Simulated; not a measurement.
# Sn3Bi: a listed cell, distorted in several ways

A set of self-consistent runs on Sn3Bi under moves of single atoms, further strains and shifts, distortions that keep the symmetry, to map its energy surface near the listed cell.

Method: DFT PBEsol, scalar-relativistic, plane waves, PAW.

### 1 The system as given

The structure is cubic, space group Fm-3m (No. 225). The conventional cell has a = 7.698 Å, b = 7.698 Å, c = 7.698 Å, α = 90.00°, β = 90.00°, γ = 90.00°. Sn (site symmetry m-3m) is surrounded by 8 Sn at 3.33 Å. Sn (site symmetry -43m) has 4 Sn at 3.33 Å and 4 Bi at 3.33 Å as nearest neighbours. Bi (site symmetry m-3m) has 8 Sn at 3.33 Å as nearest neighbours.

Structure file:

```cif
data_structure
_symmetry_space_group_name_H-M 'Fm-3m'
_symmetry_Int_Tables_number 225
_cell_length_a 7.6980
_cell_length_b 7.6980
_cell_length_c 7.6980
_cell_angle_alpha 90.000
_cell_angle_beta 90.000
_cell_angle_gamma 90.000
_cell_volume 456.18
loop_
_atom_site_label
_atom_site_type_symbol
_atom_site_symmetry_multiplicity
_atom_site_Wyckoff_symbol
_atom_site_fract_x
_atom_site_fract_y
_atom_site_fract_z
_atom_site_occupancy
Sn1 Sn 4 a 0.00000 0.00000 0.00000 1
Sn2 Sn 8 c 0.25000 0.75000 0.75000 1
Bi1 Bi 4 b 0.50000 0.00000 0.00000 1
```

The structure comes from the Materials Project (structure only).

### 2 A single atom displaced

Against the listed cell: atom 4 (Bi) moved by 0.09 Å.

The input, input.yaml:

```yaml
crystal:
  lattice:
    - [0.0, 3.849017, 3.849017]
    - [3.849017, 0.0, 3.849017]
    - [3.849017, 3.849017, 0.0]
  atoms:
    - { symbol: Sn, position: [0.0, 0.0, 0.0] }
    - { symbol: Sn, position: [0.25, 0.25, 0.25] }
    - { symbol: Sn, position: [0.75, 0.75, 0.75] }
    - { symbol: Bi, position: [0.5116912968, 0.4883087032, 0.5116912968] }
basis:
  ecutwfc: 420
kpoints:
  mp_grid: { grid: [8, 8, 8] }
hamiltonian:
  xc: pbesol
scf:
  occupations: { method: gaussian, width: 0.1 }
output:
  forces: true
  stress: true
  eigenvalues: true
  write_density: true
  write_potential: true
  elf: true
  volumetric_format: npy
```

Run with:

```console
$ dft run input.yaml --threads 1 --pin off --max-ram 1331MiB --backend cpu --events-out ev --progress --plain --runs-dir out
```

What it wrote, shortened:

```text
Warning: RAYON_NUM_THREADS=1 ignored (pool sized by the plan → 1); use --threads N
[...]
Pseudopotentials: kind: paw
Pseudopotential: Sn, paw, valence charge 14, recommended cutoff 420 eV (normal), Sn.paw
Pseudopotential: Bi, paw, valence charge 15, recommended cutoff 420 eV (normal), Bi.paw
Functional definition: PBEsol
[...]
Crystal: 4 atoms, lattice volume = 114.046 Å³
Basis set: ecut = 420 eV, 2229 PW (Γ), exchange–correlation on 80×80×80 points (8 copies of the dense FFT grid, shifted against one another)
Bands: 35, of which v1, the nominal top of the filled ones, is band 29 counted from 1 (28 counted from 0)
Symmetry: 8 space group operations
Space group: I4mm (ITA 107), of the structure as read, at distance tolerance 4.8e-5 Å
k-points: 59 of 512 (time reversal used)
[...]
SCF iter   1: F=—  HF=-30091.139400 eV  |F-HF|=—  |Δ(HF+E_count)|=         —  Δρ=2.43e-3  dr2=4.76e-3  ethr=1.77e-3  ⟨swp⟩=8.7  Hψ=10233  notcnv=0
[...]
SCF iter   6: F=-30091.136614 eV  HF=-30091.136614 eV  |F-HF|=9.81e-9  |Δ(HF+E_count)|=   1.03e-7  Δρ=3.50e-6  dr2=2.19e-8  ethr=1.75e-10  ⟨swp⟩=13.9  Hψ=15853  notcnv=0
[...]
SCF converged after 6 iterations
Free energy (F): -30091.136614 eV
[...]
E sigma→0 (E₀):  -30091.130819 eV
Entropy (-TS):   -0.011589 eV (-2.897 meV/atom)
Fermi energy:    10.679101 eV
[...]
--- Forces (eV/Å), atoms counted from 1 ---
  atom   1  Sn    -0.00000000    -0.01523409     0.00000000
  atom   2  Sn    -0.00000000     0.06696462     0.00000000
  atom   3  Sn    -0.00000000     0.06696462    -0.00000000
  atom   4  Bi     0.00000000    -0.11870351     0.00000000
[...]
--- Stress (GPa, compression-positive) ---
       -2.266882      -0.000000       0.000000
       -0.000000      -2.379431       0.000000
        0.000000       0.000000      -2.266882
  P = ⅓ Tr σ = -2.3044 GPa (-23.044 kbar)
--- Band table (eV; the first three rows and the last of 59) ---
[...]
```

Run time: 53 s. Hardware: 1 thread of an x86-64 CPU, shared host; peak memory 0.48 GiB.

The maps below are laid out on this run's own conventional cell (a, b, c = 5.443, 5.443, 7.698 Å).

Density in a lattice plane of the grid's cell (edges 5.44 and 7.70 Å, at 0.000 of the third edge), which holds Sn and Bi.

Ten even steps from '0' (0.08 e/Å³) to '9' (16.53 e/Å³):
```
4200000000000002
0000000000000000
0000000000000000
0000000242000000
0000001595100000
0000000242000000
0000000000000000
1100000000000001
4310000000000013
4310000000000013
3200000000000002
0000000000000000
0000000000000000
0000000242000000
0000001595100000
0000000242000000
0000000000000000
0000000000000000
4200000000000002
9510000000000015
```
Columns run along the first of these edges and rows up along the second, over one cell in 16 and 20 even steps from the bottom left corner. Atoms in the plane (fractional): Sn at (0.00, 0.00), Sn at (0.50, 0.25), Sn at (0.50, 0.75), Bi at (0.00, 0.51).

ELF in the same plane.

Ten even steps from '0' (0.00) to '9' (0.45):
```
0167865565568761
6778778777877877
7777787767787777
6556876101678655
3345874000478543
6666876101678666
9887787767787788
7998777777777899
1389865555568983
8279853333358972
3599755565558995
9998777777777899
8886777767777688
5545776101677545
3335874000478533
6656876101678656
7787787767787787
6778777777777877
0167865555568761
0047853333358740
```
Columns run along the first of these edges and rows up along the second, over one cell in 16 and 20 even steps from the bottom left corner. Atoms in the plane (fractional): Sn at (0.00, 0.00), Sn at (0.50, 0.25), Sn at (0.50, 0.75), Bi at (0.00, 0.51).

Both are smooth fields of the valence electrons: close to the nuclei they are not physical.

Sizes of the forces (eV/Å): Sn1 0.02, Sn2 0.07, Sn3 0.07, Bi4 0.12.

### 3 A single atom displaced

The change: atom 1 (Sn) moved by 0.09 Å.

The input, input.yaml:

```yaml
crystal:
  lattice:
    - [0.0, 3.849017, 3.849017]
    - [3.849017, 0.0, 3.849017]
    - [3.849017, 3.849017, 0.0]
  atoms:
    - { symbol: Sn, position: [-0.0135255313, -0.0072122311, 0.0034138587] }
    - { symbol: Sn, position: [0.25, 0.25, 0.25] }
    - { symbol: Sn, position: [0.75, 0.75, 0.75] }
    - { symbol: Bi, position: [0.5, 0.5, 0.5] }
basis:
  ecutwfc: 420
kpoints:
  mp_grid: { grid: [8, 8, 8] }
hamiltonian:
  xc: pbesol
scf:
  occupations: { method: gaussian, width: 0.1 }
output:
  forces: true
  stress: true
  eigenvalues: true
```

Run with:

```console
$ dft run input.yaml --threads 1 --pin off --max-ram 1331MiB --backend cpu --events-out ev --progress --plain --runs-dir out
```

What it wrote, shortened:

```text
Warning: RAYON_NUM_THREADS=1 ignored (pool sized by the plan → 1); use --threads N
[...]
Pseudopotentials: kind: paw
Pseudopotential: Sn, paw, valence charge 14, recommended cutoff 420 eV (normal), Sn.paw
Pseudopotential: Bi, paw, valence charge 15, recommended cutoff 420 eV (normal), Bi.paw
Functional definition: PBEsol
[...]
Crystal: 4 atoms, lattice volume = 114.046 Å³
Basis set: ecut = 420 eV, 2229 PW (Γ), exchange–correlation on 80×80×80 points (8 copies of the dense FFT grid, shifted against one another)
Bands: 35, of which v1, the nominal top of the filled ones, is band 29 counted from 1 (28 counted from 0)
Symmetry: 1 space group operations
Space group: P1 (ITA 1), of the structure as read, at distance tolerance 4.8e-5 Å
k-points: 260 of 512 (time reversal used)
[...]
SCF iter   1: F=—  HF=-30091.141501 eV  |F-HF|=—  |Δ(HF+E_count)|=         —  Δρ=2.43e-3  dr2=4.76e-3  ethr=1.77e-3  ⟨swp⟩=8.9  Hψ=45474  notcnv=0
[...]
SCF iter   6: F=-30091.138713 eV  HF=-30091.138713 eV  |F-HF|=1.06e-8  |Δ(HF+E_count)|=   1.06e-7  Δρ=3.47e-6  dr2=2.19e-8  ethr=1.75e-10  ⟨swp⟩=9.4  Hψ=44530  notcnv=0
[...]
SCF converged after 6 iterations
Free energy (F): -30091.138713 eV
[...]
E sigma→0 (E₀):  -30091.132869 eV
Entropy (-TS):   -0.011688 eV (-2.922 meV/atom)
Fermi energy:    10.679906 eV
[...]
--- Forces (eV/Å), atoms counted from 1 ---
  atom   1  Sn     0.01333168     0.03478359     0.06451982
  atom   2  Sn     0.00298505    -0.01649567    -0.03753247
  atom   3  Sn    -0.01868681    -0.02466797    -0.04159309
  atom   4  Bi     0.00236809     0.00637458     0.01459467
[...]
--- Stress (GPa, compression-positive) ---
       -2.296294       0.007238       0.014982
        0.007238      -2.308608       0.039852
        0.014982       0.039852      -2.358534
  P = ⅓ Tr σ = -2.3211 GPa (-23.211 kbar)
--- Band table (eV; the first three rows and the last of 260) ---
[...]
```

Wall time 3 min (1 thread of an x86-64 CPU, shared host); peak memory 0.94 GiB.

### 4 A change within a subgroup

The change: strain xx, yy, zz, yz, xz, xy = -0.3, -0.3, -0.3, +1.0, -1.0, +1.0 %; atoms moved by 0.03 Å root mean square, at most 0.04 Å.

The input, input.yaml:

```yaml
crystal:
  lattice:
    - [0.0, 3.8742665515, 3.8742665515]
    - [3.7972862115, 0.07698034, 3.7972862115]
    - [3.8742665515, 3.8742665515, 0.0]
  atoms:
    - { symbol: Sn, position: [-0.0027312307, 0.0081936921, -0.0027312307] }
    - { symbol: Sn, position: [0.2530340811, 0.2408977568, 0.2530340811] }
    - { symbol: Sn, position: [0.7485184034, 0.7544447897, 0.7485184034] }
    - { symbol: Bi, position: [0.5011787462, 0.4964637614, 0.5011787462] }
basis:
  ecutwfc: 420
kpoints:
  mp_grid: { grid: [9, 8, 9] }
hamiltonian:
  xc: pbesol
scf:
  occupations: { method: gaussian, width: 0.1 }
output:
  forces: true
  stress: true
  eigenvalues: true
  populations: true
```

Run with:

```console
$ dft run input.yaml --threads 1 --pin off --max-ram 1331MiB --backend cpu --events-out ev --progress --plain --runs-dir out
```

What it wrote:

```text
Warning: crystal.symmetry: narrowed to the stabiliser of the k-point mesh — unitary ops 6 → 2; excluded 4 operations that carry a point of the 9×8×9 mesh (shift [0, 0, 0]) off the mesh (the run samples exactly the mesh kpoints.mp_grid names, as under crystal.symmetry.detect: false, and its converged state has the mesh's symmetry, not the crystal's; ε∞, the Born charges and the force constants of a linear response (`dielectric:` by the response, `phonons.method: dfpt`) are averaged over those of the crystal's operations that the state keeps within a tolerance, where `mesh_tensors`, `unaveraged_element` or `gamma_mean_max_change_ev_ang2` stands beside them; a row that `dielectric.field_direction` solves alone is averaged likewise, with nothing beside; a Γ-centred mesh of equal divisions is mapped onto itself by every operation and keeps the whole group, as does a half-shifted one under kpoints.further_shifts: images)
Warning: RAYON_NUM_THREADS=1 ignored (pool sized by the plan → 1); use --threads N
Engine: dft, x86_64-unknown-linux-gnu
Pseudopotentials: kind: paw
Pseudopotential: Sn, paw, valence charge 14, recommended cutoff 420 eV (normal), Sn.paw
Pseudopotential: Bi, paw, valence charge 15, recommended cutoff 420 eV (normal), Bi.paw
Functional definition: PBEsol
  exchange = pbesol_x
  correlation = pbesol_c
Crystal: 4 atoms, lattice volume = 112.839 Å³
Basis set: ecut = 420 eV, 2175 PW (Γ), exchange–correlation on 80×72×80 points (8 copies of the dense FFT grid, shifted against one another)
Bands: 35, of which v1, the nominal top of the filled ones, is band 29 counted from 1 (28 counted from 0)
Symmetry: 2 space group operations
k-points: 185 of 648 (time reversal used)
Non-local potential: Sn, projectors of the file, l = 0: 2, l = 1: 2, l = 2: 2, l = 3: 2
Non-local potential: Bi, projectors of the file, l = 0: 2, l = 1: 2, l = 2: 2, l = 3: 2
PAW form: soft (Blöchl's): semilocal exchange-correlation on the pseudo side does not see the compensation charge
PAW frozen core: Sn, regenerated for the run's functional, and the local potential with it (the file was generated under x = pbe(κ = 0.804, μ = 0.2195149727645171), c = pbe(β = 0.06672455060314922))
PAW frozen core: Bi, regenerated for the run's functional, and the local potential with it (the file was generated under x = pbe(κ = 0.804, μ = 0.2195149727645171), c = pbe(β = 0.06672455060314922))
PAW one-centre angular grid: Sn, 590 points (default); XC on 64 Gauss nodes
PAW one-centre angular grid: Bi, 590 points (default); XC on 64 Gauss nodes
Initial density: superposition of atomic densities (neutral atoms: chi_scale 0, normalization atom), corrected by the library's trained network
Initial wavefunctions: pseudopotential atomic-orbital guess
Functional: x = pbesol(κ = 0.804, μ = 0.12345679012345678), c = pbesol(β = 0.046)
SCF iter   1: F=—  HF=-30091.094118 eV  |F-HF|=—  |Δ(HF+E_count)|=         —  Δρ=2.51e-3  dr2=5.45e-3  ethr=1.77e-3  ⟨swp⟩=8.8  Hψ=30604  notcnv=0
preconditioner: auto → Kerker (q_TF=auto, 2.435 Å⁻¹)  [metal: Δε(μ)=0.010 eV  Ē_g=19.289 eV  σ=0.100 eV  W_gap=0.06  n_scr=26 (ndim 8)  ℏωp=26.4 eV  f_vac=0.000  D(μ)=3.35/eV (n_scr^D=20)]
SCF iter   2: F=—  HF=-30091.092052 eV  |F-HF|=—  |Δ(HF+E_count)|=   2.07e-3  Δρ=1.10e-3  dr2=1.39e-3  ethr=9.56e-6  ⟨swp⟩=2.1  Hψ=11806  notcnv=0
SCF iter   3: F=—  HF=-30091.091632 eV  |F-HF|=—  |Δ(HF+E_count)|=   4.20e-4  Δρ=1.97e-4  dr2=9.67e-5  ethr=2.44e-6  ⟨swp⟩=2.1  Hψ=10647  notcnv=0
SCF iter   4: F=—  HF=-30091.091602 eV  |F-HF|=—  |Δ(HF+E_count)|=   3.00e-5  Δρ=5.02e-5  dr2=6.20e-6  ethr=1.70e-7  ⟨swp⟩=2.0  Hψ=7425  notcnv=0
SCF iter   5: F=—  HF=-30091.091600 eV  |F-HF|=—  |Δ(HF+E_count)|=   1.84e-6  Δρ=1.94e-5  dr2=7.14e-7  ethr=1.09e-8  ⟨swp⟩=2.0  Hψ=11537  notcnv=0
```

Run time: 87 s. Hardware: 1 thread of an x86-64 CPU, shared host.

The run hit its time limit, so its numbers aren't used.

### 5 A distortion that keeps the symmetry

What differs from the listed cell: strain xx, yy, zz, yz, xz, xy = +2.1, +2.1, +2.1, +0.0, +0.0, +0.0 %.

The input, input.yaml:

```yaml
crystal:
  lattice:
    - [0.0, 3.931193513, 3.931193513]
    - [3.931193513, 0.0, 3.931193513]
    - [3.931193513, 3.931193513, 0.0]
  atoms:
    - { symbol: Sn, position: [0.0, 0.0, 0.0] }
    - { symbol: Sn, position: [0.25, 0.25, 0.25] }
    - { symbol: Sn, position: [0.75, 0.75, 0.75] }
    - { symbol: Bi, position: [0.5, 0.5, 0.5] }
basis:
  ecutwfc: 420
kpoints:
  mp_grid: { grid: [10, 10, 10] }
hamiltonian:
  xc: pbesol
scf:
  occupations: { method: gaussian, width: 0.1 }
output:
  forces: true
  stress: true
  eigenvalues: true
  write_density: true
  write_potential: true
  elf: true
  volumetric_format: npy
```

Run with:

```console
$ dft run input.yaml --threads 1 --pin off --max-ram 1331MiB --backend cpu --events-out ev --progress --plain --runs-dir out
```

What it wrote:

```text
Warning: RAYON_NUM_THREADS=1 ignored (pool sized by the plan → 1); use --threads N
Engine: dft, x86_64-unknown-linux-gnu
Pseudopotentials: kind: paw
Pseudopotential: Sn, paw, valence charge 14, recommended cutoff 420 eV (normal), Sn.paw
Pseudopotential: Bi, paw, valence charge 15, recommended cutoff 420 eV (normal), Bi.paw
Functional definition: PBEsol
  exchange = pbesol_x
  correlation = pbesol_c
Crystal: 4 atoms, lattice volume = 121.508 Å³
Basis set: ecut = 420 eV, 2421 PW (Γ), exchange–correlation on 80×80×80 points (8 copies of the dense FFT grid, shifted against one another)
Bands: 35, of which v1, the nominal top of the filled ones, is band 29 counted from 1 (28 counted from 0)
Symmetry: 48 space group operations
Space group: Fm-3m (ITA 225), of the structure as read, at distance tolerance 5.0e-5 Å
k-points: 47 of 1000
Non-local potential: Sn, projectors of the file, l = 0: 2, l = 1: 2, l = 2: 2, l = 3: 2
Non-local potential: Bi, projectors of the file, l = 0: 2, l = 1: 2, l = 2: 2, l = 3: 2
PAW form: soft (Blöchl's): semilocal exchange-correlation on the pseudo side does not see the compensation charge
PAW frozen core: Sn, regenerated for the run's functional, and the local potential with it (the file was generated under x = pbe(κ = 0.804, μ = 0.2195149727645171), c = pbe(β = 0.06672455060314922))
PAW frozen core: Bi, regenerated for the run's functional, and the local potential with it (the file was generated under x = pbe(κ = 0.804, μ = 0.2195149727645171), c = pbe(β = 0.06672455060314922))
PAW one-centre angular grid: Sn, 590 points (default); XC on 64 Gauss nodes
PAW one-centre angular grid: Bi, 590 points (default); XC on 64 Gauss nodes
Initial density: superposition of atomic densities (neutral atoms: chi_scale 0, normalization atom), corrected by the library's trained network
Initial wavefunctions: pseudopotential atomic-orbital guess
Functional: x = pbesol(κ = 0.804, μ = 0.12345679012345678), c = pbesol(β = 0.046)
SCF iter   1: F=—  HF=-30090.969055 eV  |F-HF|=—  |Δ(HF+E_count)|=         —  Δρ=2.58e-3  dr2=8.44e-3  ethr=1.77e-3  ⟨swp⟩=8.6  Hψ=8051  notcnv=0
preconditioner: auto → Kerker (q_TF=auto, 2.405 Å⁻¹)  [metal: Δε(μ)=0.039 eV  Ē_g=19.065 eV  σ=0.100 eV  W_gap=0.21  n_scr=26 (ndim 8)  ℏωp=25.4 eV  f_vac=0.000  D(μ)=1.40/eV (n_scr^D=8)]
SCF iter   2: F=—  HF=-30090.966299 eV  |F-HF|=—  |Δ(HF+E_count)|=   2.76e-3  Δρ=1.19e-3  dr2=2.54e-3  ethr=1.48e-5  ⟨swp⟩=3.0  Hψ=3344  notcnv=0
SCF iter   3: F=—  HF=-30090.965582 eV  |F-HF|=—  |Δ(HF+E_count)|=   7.17e-4  Δρ=2.07e-4  dr2=1.58e-4  ethr=4.46e-6  ⟨swp⟩=3.0  Hψ=2992  notcnv=0
SCF iter   4: F=—  HF=-30090.965535 eV  |F-HF|=—  |Δ(HF+E_count)|=   4.70e-5  Δρ=4.49e-5  dr2=4.07e-6  ethr=2.77e-7  ⟨swp⟩=2.0  Hψ=1870  notcnv=0
SCF iter   5: F=—  HF=-30090.965540 eV  |F-HF|=—  |Δ(HF+E_count)|=   5.22e-6  Δρ=1.49e-5  dr2=2.15e-7  ethr=7.14e-9  ⟨swp⟩=2.0  Hψ=2947  notcnv=0
SCF iter   6: F=-30090.965540 eV  HF=-30090.965540 eV  |F-HF|=7.13e-10  |Δ(HF+E_count)|=   8.06e-9  Δρ=2.44e-6  dr2=7.84e-9  ethr=1.75e-10  ⟨swp⟩=13.4  Hψ=12171  notcnv=0
SCF 1 converged in 6 iterations: F = -30090.965540 eV  dr2 = 7.84e-9
```

Wall time 26 s (1 thread of an x86-64 CPU, shared host).

Time ran out before the run ended; nothing from it is used below.

### 6 All points side by side

```
step                                  case  energy (meV/atom)  pressure (GPa)  largest force (eV/Å)  gap on the mesh (eV)
   2               a single atom displaced               +0.0            -2.3                  0.12                  0.00
   3               a single atom displaced               -0.5            -2.3                  0.07                  0.00
   4            a change within a subgroup            timeout                                                            
   5  a distortion that keeps the symmetry            timeout
```

Energies are counted from step 2, with the smearing taken to zero. A gap of 0.00 means none on the mesh at this level.

What this shows: Among the distorted cells of the listed formula and level the largest force, 0.12 eV/Å, acts on Bi4 in step 2. The distorted cells of the listed formula and level show no gap on the mesh. The runs treat Bi without spin-orbit coupling.
